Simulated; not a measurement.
# BN: altered inputs and their outcomes, part 3 of 3

This session on BN sets out to alter the input in ways that users do by mistake, and trace each outcome to its cause.

DFT PBE, scalar-relativistic, plane waves, PAW.

The input of step 2, to which the differences refer:

```yaml
crystal:
  lattice:
    - [0.0, 3.49531583, 2.16609124]
    - [1.2516321, 0.0, 2.16609124]
    - [1.2516321, 3.49531583, 0.0]
  atoms:
    - { symbol: B, position: [4.865e-05, 4.865e-05, 0.99995135] }
    - { symbol: "N", position: [0.66665134, 0.66665134, 0.33334866] }
basis:
  ecutwfc: 420
kpoints:
  mp_grid: { grid: [12, 12, 12] }
hamiltonian:
  xc: pbe
scf:
  occupations: { method: gaussian, width: 0.02 }
output:
  forces: true
  stress: true
  eigenvalues: true
  populations: true
  write_density: true
  write_potential: true
  elf: true
  volumetric_format: npy
```

**5. Trial 2**

Edit input.yaml of step 2 so:

```diff
@@ -13,3 +13,3 @@
 hamiltonian:
-  xc: pbe
+  xc: optb88
 scf:
@@ -20,6 +20 @@
   eigenvalues: true
-  populations: true
-  write_density: true
-  write_potential: true
-  elf: true
-  volumetric_format: npy
```

Started as:

```bash
dft run input.yaml --threads 1 --pin off --max-ram 2560MiB --backend cpu --events-out ev --progress --plain --runs-dir out
```

The log of the run:

```text
Error: YAML parse error: error: line 14 column 7: hamiltonian.xc: unknown variant `optb88`, expected one of `lda`, `lda-pw`, `pw92`, `pbe`, `pbesol`, `rpbe`, `revpbe`, `blyp`, `pbe0`, `revpbe0`, `b3lyp`, `b3lyp5`, `hse06`, `wpbeh`, `hiss`, `lc_wpbe`, `cam_b3lyp`, `hf`, `r2scan`, `r2scanh`, `r2scan0`, `r2scan50`
  --> <input>:14:7
   |
12 |   mp_grid: { grid: [12, 12, 12] }
13 | hamiltonian:
14 |   xc: optb88
   |       ^ hamiltonian.xc: unknown variant `optb88`, expected one of `lda`, `lda-pw`, `pw92`, `pbe`, `pbesol`, `rpbe`, `revpbe`, `blyp`, `pbe0`, `revpbe0`, `b3lyp`, `b3lyp5`, `hse06`, `wpbeh`, `hiss`, `lc_wpbe`, `cam_b3lyp`, `hf`, `r2scan`, `r2scanh`, `r2scan0`, `r2scan50`
15 | scf:
16 |   occupations: { method: gaussian, width: 0.02 }
   |
```

Wall time 0.02 s (1 thread of Arm Neoverse V1, shared host); peak memory 0.021 GiB.

Cause: The input was turned down. The fault is a functional's name that the program doesn't know. The name isn't in the program's list. The cure is a listed name.

**6. Outcome**

The summary covers parts 1 to 3.

| quantity | value |
| --- | --- |
| trial 1 | a relaxation cut at too few steps: not converged |
| trial 2 | a functional's name that the program doesn't know: refused |

In words: Of the 2 altered inputs in this session: 1 refused and 1 not converged or ended by an error.
